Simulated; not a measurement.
# Th2Fe2Si2C (C2/m): the equilibrium volume, part 3 of 4

Aim: the volume at which the pressure of Th2Fe2Si2C (C2/m) vanishes.

DFT PBE, scalar-relativistic, plane waves, PAW. Earlier steps stand in the parts before.

**5. Next volume: 16.887 Å³/atom, shape and atoms relaxed (PBE, 6×6×4 mesh)**

Contents of input.yaml:

```yaml
crystal:
  lattice:
    - [5.4444879916, -1.9830592461, 0.0617044102]
    - [5.4444879916, 1.9830592461, 0.0617044102]
    - [-4.4678706305, 0.0, 5.4237564414]
  atoms:
    - { symbol: C, position: [0.0, 0.0, 0.0] }
    - { symbol: Fe, position: [0.8102723583, 0.8102723583, 0.9278980145], spin: 0.05 }
    - { symbol: Fe, position: [0.1897276417, 0.1897276417, 0.0721019855], spin: 0.05 }
    - { symbol: Si, position: [0.8198204231, 0.8198204231, 0.2673970651] }
    - { symbol: Si, position: [0.1801795769, 0.1801795769, 0.7326029349] }
    - { symbol: Th, position: [0.4453023857, 0.4453023857, 0.7047212326] }
    - { symbol: Th, position: [0.5546976143, 0.5546976143, 0.2952787674] }
basis:
  ecutwfc: 420
  ecutrho_ratio: 4
kpoints:
  mp_grid: { grid: [6, 6, 4] }
hamiltonian:
  xc: pbe
scf:
  occupations: { method: gaussian, width: 0.05 }
output:
  forces: true
  stress: true
  eigenvalues: true
  populations: true
magnetization:
  spin_polarized: true
relax:
  f_tol: 0.04
  max_steps: 40
  cell: { stress_tol: 0.4, fix: [volume] }
```

On the command line:

```bash
$ dft run input.yaml --threads 8 --pin off --max-ram 12288MiB --backend cpu --events-out ev --progress --plain --runs-dir out
```

Output:

```text
Warning: RAYON_NUM_THREADS=8 ignored (pool sized by the plan → 8); use --threads N
Th: projections on atomic orbitals take those of the free atom [Xe 4f14 5d10] 5f0 6s2 6p6 6d2 7s2, of charge +0.00 (hamiltonian.pseudopotentials.projection_atoms); the dataset's partial waves leave at most 9.8e-5 of an orbital's norm unspanned inside its sphere
Engine: dft, aarch64-unknown-linux-gnu
Pseudopotentials: kind: paw
Pseudopotential: C, paw, valence charge 4, recommended cutoff 420 eV (normal), C.paw
Pseudopotential: Fe, paw, valence charge 16, recommended cutoff 420 eV (normal), Fe.paw
Pseudopotential: Si, paw, valence charge 4, recommended cutoff 420 eV (normal), Si.paw
Pseudopotential: Th, paw, valence charge 12, recommended cutoff 420 eV (normal), Th.paw
Functional definition: PBE
  parameter kappa = 0.804
  parameter beta = 0.06672455060314922
  exchange = pbe_x(kappa = kappa, mu = beta*pi^2/3)
  correlation = pbe_c(beta = beta)
Crystal: 7 atoms, lattice volume = 118.211 Å³
Basis set: ecut = 420 eV, 2321 PW (Γ), exchange–correlation on 80×80×96 points (8 copies of the dense FFT grid, shifted against one another)
Bands: 42, of which v1, the nominal top of the filled ones, is band 34 counted from 1 (33 counted from 0)
Symmetry: 4 space group operations
Space group: C2/m (ITA 12), of the structure as read, at distance tolerance 4.9e-5 Å
Magnetic group: BNS 12.58 (UNI 65), of the structure as read, at distance tolerance 4.9e-5 Å
k-points: 47 of 144
Non-local potential: C, projectors of the file, l = 0: 2, l = 1: 2, l = 2: 1
Non-local potential: Fe, projectors of the file, l = 0: 3, l = 1: 2, l = 2: 3, l = 3: 1
Non-local potential: Si, projectors of the file, l = 0: 2, l = 1: 2, l = 2: 2
Non-local potential: Th, projectors of the file, l = 0: 3, l = 1: 2, l = 2: 2, l = 3: 3
PAW form: soft (Blöchl's): semilocal exchange-correlation on the pseudo side does not see the compensation charge
PAW one-centre angular grid: C, 110 points (default); XC on 64 Gauss nodes
PAW one-centre angular grid: Fe, 590 points (default); XC on 64 Gauss nodes
PAW one-centre angular grid: Si, 110 points (default); XC on 64 Gauss nodes
PAW one-centre angular grid: Th, 590 points (default); XC on 64 Gauss nodes
Initial density: superposition of atomic densities (chi_scale 0.1, normalization cell, long waves kept (reshape's long-wave potential 0.02 eV rms))
Starting moments: Σ|m| = 0.1 μB on 2 of 7 sites
Initial wavefunctions: pseudopotential atomic-orbital guess
Functional: x = pbe(κ = 0.804, μ = 0.2195149727645171), c = pbe(β = 0.06672455060314922)
SCF iter   1: F=—  HF=-36959.188525 eV  |F-HF|=—  |Δ(HF+E_count)|=         —  Δρ=7.10e-2 (↑7.10e-2 ↓7.04e-2)  dr2=1.90e1  dr2_m=2.03e-4  M=0.082 μB ∫|m|=0.100 μB  β_m=0.30  ethr=3.10e-3  ⟨swp⟩=6.5  Hψ=16063  notcnv=0
Mixer restart at iter 1: flushing history
preconditioner: auto → Kerker (q_TF=auto, 2.488 Å⁻¹)  [metal: Δε(μ)=0.009 eV  Ē_g=8.694 eV  σ=0.050 eV  W_gap=0.10  n_scr=32 (ndim 8)  ℏωp=23.7 eV  f_vac=0.000  D(μ)=6.32/eV (n_scr^D=50)]
spin=Collinear: Kerker preconditioning applied to the charge; magnetization (m = ρ↑ − ρ↓) channel mixes plain (no charge-response kernel on spin).
SCF iter   2: F=—  HF=-36951.782303 eV  |F-HF|=—  |Δ(HF+E_count)|=    7.41e0  Δρ=1.45e-2 (↑1.45e-2 ↓1.45e-2)  dr2=1.02e0  dr2_m=6.07e-5  M=0.092 μB ∫|m|=0.110 μB  β_m=0.30  ethr=3.10e-3  ⟨swp⟩=4.0  Hψ=10554  notcnv=0  defer=256
SCF iter   3: F=—  HF=-36952.881775 eV  |F-HF|=—  |Δ(HF+E_count)|=    1.10e0  Δρ=1.14e-2 (↑1.12e-2 ↓1.14e-2)  dr2=7.98e-1  dr2_m=4.19e-5  M=0.086 μB ∫|m|=0.103 μB  β_m=0.64  ethr=1.50e-3  ⟨swp⟩=3.1  Hψ=6174  notcnv=0  defer=259
SCF iter   4: F=—  HF=-36955.029063 eV  |F-HF|=—  |Δ(HF+E_count)|=    2.15e0  Δρ=1.23e-2 (↑1.21e-2 ↓1.23e-2)  dr2=1.30e0  dr2_m=1.61e-5  M=0.082 μB ∫|m|=0.097 μB  β_m=0.82  ethr=1.17e-3  ⟨swp⟩=3.7  Hψ=6671  notcnv=0  defer=259
SCF iter   5: F=—  HF=-36955.109304 eV  |F-HF|=—  |Δ(HF+E_count)|=   8.02e-2  Δρ=8.08e-3 (↑8.08e-3 ↓7.63e-3)  dr2=2.47e-1  dr2_m=6.48e-5  M=0.073 μB ∫|m|=0.088 μB  β_m=0.82  ethr=1.17e-3  ⟨swp⟩=4.2  Hψ=7898  notcnv=0  defer=223
SCF iter   6: F=—  HF=-36955.245896 eV  |F-HF|=—  |Δ(HF+E_count)|=         —  Δρ=6.76e-3 (↑6.76e-3 ↓5.82e-3)  dr2=1.71e-1  dr2_m=2.53e-4  M=0.056 μB ∫|m|=0.070 μB  β_m=0.82  ethr=3.63e-4  ⟨swp⟩=3.0  Hψ=5371  notcnv=0  defer=223
Mixer restart at iter 6: flushing history
SCF iter   7: F=—  HF=-36955.312705 eV  |F-HF|=—  |Δ(HF+E_count)|=   6.68e-2  Δρ=1.09e-2 (↑1.03e-2 ↓1.09e-2)  dr2=3.73e-1  dr2_m=9.59e-5  M=0.048 μB ∫|m|=0.059 μB  β_m=0.57  ethr=2.52e-4  ⟨swp⟩=4.3  Hψ=8892  notcnv=0  defer=223  recentre
SCF iter   8: F=—  HF=-36955.280447 eV  |F-HF|=—  |Δ(HF+E_count)|=   3.23e-2  Δρ=2.71e-3 (↑2.71e-3 ↓1.98e-3)  dr2=2.82e-2  dr2_m=1.52e-4  M=0.046 μB ∫|m|=0.057 μB  β_m=0.57  ethr=2.52e-4  ⟨swp⟩=3.7  Hψ=8843  notcnv=0  defer=217
SCF iter   9: F=—  HF=-36955.284553 eV  |F-HF|=—  |Δ(HF+E_count)|=   4.11e-3  Δρ=4.30e-4 (↑2.14e-4 ↓4.30e-4)  dr2=1.55e-4  dr2_m=7.85e-5  M=0.035 μB ∫|m|=0.043 μB  β_m=0.77  ethr=4.15e-5  ⟨swp⟩=2.2  Hψ=5836  notcnv=0  defer=217
SCF iter  10: F=—  HF=-36955.284623 eV  |F-HF|=—  |Δ(HF+E_count)|=   6.97e-5  Δρ=3.83e-4 (↑9.50e-5 ↓3.83e-4)  dr2=1.34e-4  dr2_m=4.45e-5  M=0.026 μB ∫|m|=0.032 μB  β_m=0.88  ethr=2.28e-7  ⟨swp⟩=2.0  Hψ=5650  notcnv=0  defer=217
SCF iter  11: F=—  HF=-36955.284639 eV  |F-HF|=—  |Δ(HF+E_count)|=   1.62e-5  Δρ=1.98e-4 (↑1.98e-4 ↓4.88e-5)  dr2=3.13e-5  dr2_m=1.42e-5  M=0.017 μB ∫|m|=0.021 μB  β_m=0.94  ethr=1.97e-7  ⟨swp⟩=2.1  Hψ=5860  notcnv=0  defer=217
SCF iter  12: F=—  HF=-36955.284654 eV  |F-HF|=—  |Δ(HF+E_count)|=   1.49e-5  Δρ=8.78e-5 (↑8.78e-5 ↓3.45e-5)  dr2=6.83e-6  dr2_m=1.78e-6  M=0.007 μB ∫|m|=0.009 μB  β_m=0.94  ethr=4.60e-8  ⟨swp⟩=2.0  Hψ=5388  notcnv=0  defer=217
SCF iter  13: F=—  HF=-36955.284656 eV  |F-HF|=—  |Δ(HF+E_count)|=   2.23e-6  Δρ=2.23e-5 (↑1.82e-5 ↓2.23e-5)  dr2=1.56e-6  dr2_m=1.54e-7  M=0.003 μB ∫|m|=0.003 μB  β_m=0.97  ethr=1.00e-8  ⟨swp⟩=2.0  Hψ=5442  notcnv=0  defer=217
SCF iter  14: F=—  HF=-36955.284656 eV  |F-HF|=—  |Δ(HF+E_count)|=   1.01e-8  Δρ=4.95e-6 (↑2.81e-6 ↓4.95e-6)  dr2=3.92e-8  dr2_m=7.26e-9  M=0.001 μB ∫|m|=0.001 μB  β_m=0.98  ethr=2.30e-9  ⟨swp⟩=2.0  Hψ=5578  notcnv=0  defer=217
SCF iter  15: F=—  HF=-36955.284656 eV  |F-HF|=—  |Δ(HF+E_count)|=   2.26e-9  Δρ=3.77e-6 (↑3.77e-6 ↓2.64e-6)  dr2=5.68e-8  dr2_m=8.57e-10  M=0.000 μB ∫|m|=0.000 μB  β_m=0.98  ethr=5.77e-11  ⟨swp⟩=2.0  Hψ=6517  notcnv=0  defer=217
SCF iter  16: F=—  HF=-36955.284656 eV  |F-HF|=—  |Δ(HF+E_count)|=   9.09e-9  Δρ=7.59e-7 (↑7.59e-7 ↓3.97e-7)  dr2=8.49e-10  dr2_m=2.28e-10  M=0.000 μB ∫|m|=0.000 μB  β_m=0.99  ethr=5.77e-11  ⟨swp⟩=2.0  Hψ=5385  notcnv=0  defer=217
SCF iter  17: F=-36955.284656 eV  HF=-36955.284656 eV  |F-HF|=2.62e-9  |Δ(HF+E_count)|=  8.80e-10  Δρ=7.47e-7 (↑6.27e-7 ↓7.47e-7)  dr2=2.76e-9  dr2_m=1.84e-11  M=0.000 μB ∫|m|=0.000 μB  ethr=1.25e-12  ⟨swp⟩=10.2  Hψ=16228  notcnv=0
WARN: the starting moments were not kept: the SCF closed with an absolute magnetisation of 7.7e-5 μB, where they sum to 0.1 μB in size (2 sites). That is at most 0.1 of that sum. Measured as dr2_m measures the in/out step, that magnetisation stands 1.3e-9 eV from none, at or under the dr2_threshold of 1.0e-7 eV: it is no larger than a step whose dr2_m would equal this threshold. The system may hold no moment; this SCF shows only that its start led to no more than that. To try another start: raise the starting moments (crystal.atoms[].spin, magnetization.per_species, magnetization.initial_magnetization, or on a non-collinear deck that types none of these the spinor_matrix: blocks that start its atoms; where the total moment is fixed, keep their sum and leave initial_magnetization as it is; typed ones take the place of any that the run laid by itself, positive ones on a crystal's lanthanoids without a Hubbard term where scf.initial_density.shell_occupations: [] is typed) or, if the notice of its spin-set hold's release reads "site moments contracting" or "site moments show no strong build", lengthen the hold (scf.mixing.spin_hold: { on: { confirm: 4 } }). Each may lead to a state that holds a moment. A second SCF, from the converged charge density, with the starting moments and any scf.initial_density.shell_occupations laid on it anew, would have followed, and was not run: the deck does not ask for one (magnetization.retry_lost_moments is false, the default). To let it run, set magnetization.retry_lost_moments: true and run the deck again, where that key's refused combinations let it; where memory then withholds it, that run's warning says so.
SCF 1 converged in 17 iterations: F = -36955.284656 eV  dr2 = 2.76e-9
relax step   1: F+E_penalty+E_count = -36955.28465607 eV  Δ(F+E_penalty+E_count) = +0.000e0 eV  max|allowed force component| = 2.704e-1 eV/Å  Δτ_max = 0.0000 Å  P = +1.213 GPa  Ω = 118.211 Å³  fix = [volume]  reactions: volume +1.213 GPa  (17 SCF iters, dr2 threshold 1.00e-7 eV, accepted)
[... 20 lines left out ...]
relax step   2: F+E_penalty+E_count = -36955.14920313 eV  Δ(F+E_penalty+E_count) = +1.355e-1 eV  max|allowed force component| = 1.115e0 eV/Å  Δτ_max = 0.1566 Å  P = -0.912 GPa  Ω = 118.211 Å³  energy of the carried Pulay correction = +2.155e-17 eV  fix = [volume]  (11 SCF iters, dr2 threshold 7.00e-7 eV, rejected (line search))
[... 16 lines left out ...]
relax step   3: F+E_penalty+E_count = -36955.29669161 eV  Δ(F+E_penalty+E_count) = -1.204e-2 eV  max|allowed force component| = 1.633e-1 eV/Å  Δτ_max = 0.0320 Å  P = +0.396 GPa  Ω = 118.211 Å³  energy of the carried Pulay correction = -1.078e-17 eV  fix = [volume]  reactions: volume +0.396 GPa  (11 SCF iters, accepted)
[... 14 lines left out ...]
relax step   4: F+E_penalty+E_count = -36955.30081229 eV  Δ(F+E_penalty+E_count) = -4.121e-3 eV  max|allowed force component| = 9.183e-2 eV/Å  Δτ_max = 0.0160 Å  P = +0.105 GPa  Ω = 118.211 Å³  fix = [volume]  reactions: volume +0.105 GPa  (9 SCF iters, dr2 threshold 7.00e-7 eV, accepted)
[... 15 lines left out ...]
relax step   5: F+E_penalty+E_count = -36955.30219572 eV  Δ(F+E_penalty+E_count) = -1.383e-3 eV  max|allowed force component| = 3.188e-2 eV/Å  Δτ_max = 0.0112 Å  P = -0.109 GPa  Ω = 118.211 Å³  energy of the carried Pulay correction = -1.078e-17 eV  fix = [volume]  reactions: volume -0.109 GPa  (10 SCF iters, dr2 threshold 5.27e-7 eV, accepted)
[... 11 lines left out ...]
relax step   6: F+E_penalty+E_count = -36955.30218941 eV  Δ(F+E_penalty+E_count) = +6.316e-6 eV  max|allowed force component| = 3.189e-2 eV/Å  Δτ_max = 0.0000 Å  P = -0.111 GPa  Ω = 118.211 Å³  fix = [volume]  reactions: volume -0.111 GPa  stress off target by 1.18e-1 GPa on what of the cell is left free  SCF on the basis re-selected at this cell (its energy is not comparable with the rows above)  (5 SCF iters)
basis re-selected at this cell: Δ(F+E_penalty+E_count) = +6.316e-6 eV, ΔP = -0.001 GPa vs the last step (what re-selecting the basis moved, of the pressure what is left beyond the Pulay correction that the steps carried, after the strain that the cell walked since its last selection, with what the two solves' SCF thresholds leave and, on support functions, any second-order correction that the steps lacked; it is no measure of the basis error at this ecutwfc). This SCF's stress stands 1.18e-1 GPa from its target on what of the cell is left free (relax.cell.stress_tol is 4.00e-1 GPa) and its largest allowed force component is 3.19e-2 eV/Å (relax.f_tol is 4.00e-2 eV/Å): within both
SCF converged after 5 iterations
Magnetization: 0.0000 μB (34.0000 up, 34.0000 down)
Absolute magnetization: 0.0000 μB (∫|ρ↑−ρ↓|, with the PAW one-centre terms)
Spin contamination: 0.0000 ħ² per cell (⟨S²⟩ above its minimum at these occupations)
Per-site moments (μB) at R_I (Å): [(-1.6825557080719503e-7, 0.7458339963301972), (8.146416630465135e-6, 0.7458339963301974), (8.146416630311485e-6, 0.7458339963301972), (6.286090684562317e-8, 0.9623120765422313), (6.286090687154694e-8, 0.962312076542231), (1.4804539205739328e-6, 1.0991058035182086), (1.4804539205701772e-6, 1.0991058035182086)]
Free energy (F): -36955.302189 eV
Harris-Foulkes:  -36955.302189 eV  (|F-HF|=2.98e-10)
Internal energy: -36955.292152 eV  (E = F + TS)
E sigma→0 (E₀):  -36955.297171 eV
Entropy (-TS):   -0.010037 eV (-1.434 meV/atom)
Fermi energy:    15.068249 eV
--- Per-component energies (eV) ---
  E_band       = -443.143077
  E_kinetic    = 1334.821617
  E_local      = -7281.507955  (includes V_loc(G=0)·N_el)
  E_nonlocal   = 819.578261
  E_hartree    = 3098.285434
  E_xc         = -1178.784245
  E_vxc        = -820.896067  (∫ρ·V_xc dr)
  E_paw        = -27947.261946  (= ΣΔE_a)
  E_vpaw       = -691.713384  (= ΣTr[D̂ρ^β])
  E_aug_tail   = 0.001797  (compensation charges beyond the density's cutoff)
  E_ewald      = -5800.425115
  E_smearing   = -0.010037  (= −TS)
  E_closure    = -0.000000  (closes the sum)
  Σ components = -36955.302189   (vs F -36955.302189, Δ=0.00e0)
--- Forces (eV/Å), atoms counted from 1 ---
  atom   1  C     -0.00000000     0.00000000    -0.00000000
  atom   2  Fe    -0.00975527    -0.00000000    -0.00120846
  atom   3  Fe     0.00975527     0.00000000     0.00120846
  atom   4  Si     0.01324636     0.00000000    -0.00814429
  atom   5  Si    -0.01324636    -0.00000000     0.00814429
  atom   6  Th     0.03189077     0.00000000    -0.01092168
  atom   7  Th    -0.03189077    -0.00000000     0.01092168
  max |Σ_I F_I| component: 0.00e0 eV/Å
--- Stress (GPa, compression-positive) ---
        0.007135       0.000000       0.005974
        0.000000      -0.169291      -0.000000
        0.005974      -0.000000      -0.170477
  P = ⅓ Tr σ = -0.1109 GPa (-1.109 kbar)
--- Band table (eV; the first three rows and the last of 94) ---
  k-point 0 ↑: bands = ["-71.7600", "-71.7559", "-38.0782", "-38.0591", "-37.7483", "-37.7249", "-37.7238", "-37.7224", "-24.0942", "-23.9888", "-2.9033", "-2.3803", "-1.9296", "-1.8797", "-1.8322", "-1.7314", "4.0795", "6.4443", "7.5280", "10.5122", "10.9473", "11.0752", "11.1226", "12.2442", "12.3056", "12.5006", "12.8862", "13.0704", "13.6278", "14.0356", "14.1968", "14.3551", "14.4304", "14.7411", "15.0491", "15.3641", "16.3689", "16.4035", "17.1548", "17.2082", "17.2550", "17.2631"]
[... 3 lines left out ...]
--- Relaxed structure (5 steps of the walk, 4 accepted, 1 SCFs on fresh bases) ---
  F+E_penalty+E_count = -36955.30218941 eV   max|allowed force component| = 3.189e-2 eV/Å   (the final SCF, on the basis selected at the relaxed cell)
  cell:  # Å, volume = 118.2112 Å³
    - [5.44961751517283, -1.9959725570274993, 0.019814895336661205]
    - [5.44961751517283, 1.9959725570274993, 0.019814895336661205]
    - [-4.51373849347398, 1.0177175353324801e-18, 5.417443365507832]
  atoms:
    - { symbol: C, position: [-4.509614516288064e-20, -4.509614516288062e-20, 1.0260899690587353e-21] }
    - { symbol: Fe, position: [0.8072633219096024, 0.8072633219096024, 0.9243530494500358] }
    - { symbol: Fe, position: [0.1927366780903977, 0.1927366780903977, 0.07564695054996427] }
    - { symbol: Si, position: [0.8250797287042658, 0.8250797287042658, 0.2729678578632367] }
    - { symbol: Si, position: [0.1749202712957343, 0.1749202712957343, 0.7270321421367634] }
    - { symbol: Th, position: [0.4418755388880585, 0.4418755388880585, 0.7021848948426299] }
    - { symbol: Th, position: [0.5581244611119416, 0.5581244611119416, 0.29781510515737014] }
--- Löwdin populations: 7 sites ---
  site symbol       q [e]    m [muB]
     0      C      4.4310    -0.0000
     1     Fe     15.5661     0.0000
     2     Fe     15.5661     0.0000
     3     Si      4.1269     0.0000
     4     Si      4.1269     0.0000
     5     Th     11.8713     0.0000
     6     Th     11.8713     0.0000
  spilling = 0.006478 (of n_electrons = 68.000000)
```

Run time: 30 s. Hardware: 8 threads of Arm Neoverse V2, shared host; peak memory 0.93 GiB.

The steps of the relaxation:

```tsv
step	energy from step 1 (meV/atom)	largest force component (eV/Å)	pressure (GPa)	volume (Å³/atom)
1	0.0	0.270	1.21	16.887
2	19.4	1.115	-0.91	16.887
3	-1.7	0.163	0.40	16.887
4	-2.3	0.092	0.10	16.887
5	-2.5	0.032	-0.11	16.887
6	-2.5	0.032	-0.11	16.887
```

Step 1 is the start. Step 2 was tried and not accepted. Step 6 repeats the geometry before it on a plane-wave basis chosen anew for the final cell, which leaves the energy as it was. The run keeps the 4 symmetry operations that it found, so it can't reach a distortion that breaks them.

Read off: volume 16.887 Å³/atom, pressure -0.11 GPa, no gap, no moment left.

**6. The same volume again, shape and atoms relaxed**

Contents of input.yaml:

```yaml
crystal:
  lattice:
    - [5.4496175152, -1.995972557, 0.0198148953]
    - [5.4496175152, 1.995972557, 0.0198148953]
    - [-4.5137384935, 0.0, 5.4174433655]
  atoms:
    - { symbol: C, position: [0.0, 0.0, 0.0] }
    - { symbol: Fe, position: [0.8072633219, 0.8072633219, 0.9243530495], spin: 0.05 }
    - { symbol: Fe, position: [0.1927366781, 0.1927366781, 0.0756469505], spin: 0.05 }
    - { symbol: Si, position: [0.8250797287, 0.8250797287, 0.2729678579] }
    - { symbol: Si, position: [0.1749202713, 0.1749202713, 0.7270321421] }
    - { symbol: Th, position: [0.4418755389, 0.4418755389, 0.7021848948] }
    - { symbol: Th, position: [0.5581244611, 0.5581244611, 0.2978151052] }
basis:
  ecutwfc: 420
  ecutrho_ratio: 4
kpoints:
  mp_grid: { grid: [6, 6, 4] }
hamiltonian:
  xc: pbe
scf:
  occupations: { method: gaussian, width: 0.05 }
  lower_state_search: "off"
output:
  forces: true
  stress: true
  eigenvalues: true
  populations: true
magnetization:
  spin_polarized: true
relax:
  f_tol: 0.01
  max_steps: 40
  cell: { stress_tol: 0.1, fix: [volume] }
checkpoint:
  read: start.run
  write: ck
  compress: false
  write_wavefunctions: false
  write_every: 100000
```

It reads its starting density from start.run, saved by an earlier run on this cell.

On the command line:

```bash
$ dft run input.yaml --threads 8 --pin off --max-ram 12288MiB --backend cpu --events-out ev --progress --plain --runs-dir out
```

Output (excerpt; [...] marks lines left out):

```text
Warning: RAYON_NUM_THREADS=8 ignored (pool sized by the plan → 8); use --threads N
Th: projections on atomic orbitals take those of the free atom [Xe 4f14 5d10] 5f0 6s2 6p6 6d2 7s2, of charge +0.00 (hamiltonian.pseudopotentials.projection_atoms); the dataset's partial waves leave at most 9.8e-5 of an orbital's norm unspanned inside its sphere
[...]
[... 3 set-up lines as earlier in the session ...]
[...]
WARN: the starting moments were not kept: the SCF closed with an absolute magnetisation of 3.1e-5 μB, where they sum to 0.1 μB in size (2 sites). That is at most 0.1 of that sum. Measured as dr2_m measures the in/out step, that magnetisation stands 2.9e-10 eV from none, at or under the [...]
    - { symbol: Si, position: [0.17498030872516068, 0.17498030872516068, 0.727164730785224] }
    - { symbol: Th, position: [0.4420521520296772, 0.4420521520296772, 0.7020426174297513] }
    - { symbol: Th, position: [0.5579478479703228, 0.5579478479703228, 0.29795738257024884] }
--- Löwdin populations: 7 sites ---
  site symbol       q [e]    m [muB]
     0      C      4.4314    -0.0000
     1     Fe     15.5664     0.0000
     2     Fe     15.5664     0.0000
     3     Si      4.1265     0.0000
     4     Si      4.1265     0.0000
     5     Th     11.8712     0.0000
     6     Th     11.8712     0.0000
  spilling = 0.006479 (of n_electrons = 68.000000)
```

Run time: 15 s. Hardware: 8 threads of Arm Neoverse V2, shared host; peak memory 0.91 GiB.

How the relaxation went:

```tsv
step	energy from step 1 (meV/atom)	largest force component (eV/Å)	pressure (GPa)	volume (Å³/atom)
1	0.0	0.032	-0.11	16.887
2	0.9	0.267	-0.06	16.887
3	0.0	0.009	-0.11	16.887
4	0.0	0.009	-0.11	16.887
```

Step 1 is the start. Step 2 was tried and not accepted. Step 4 repeats the geometry before it on a plane-wave basis chosen anew for the final cell, which leaves the energy as it was.

Result: volume 16.887 Å³/atom, pressure -0.11 GPa, metallic, no moment left.

(Continued in part 4 of 4.)
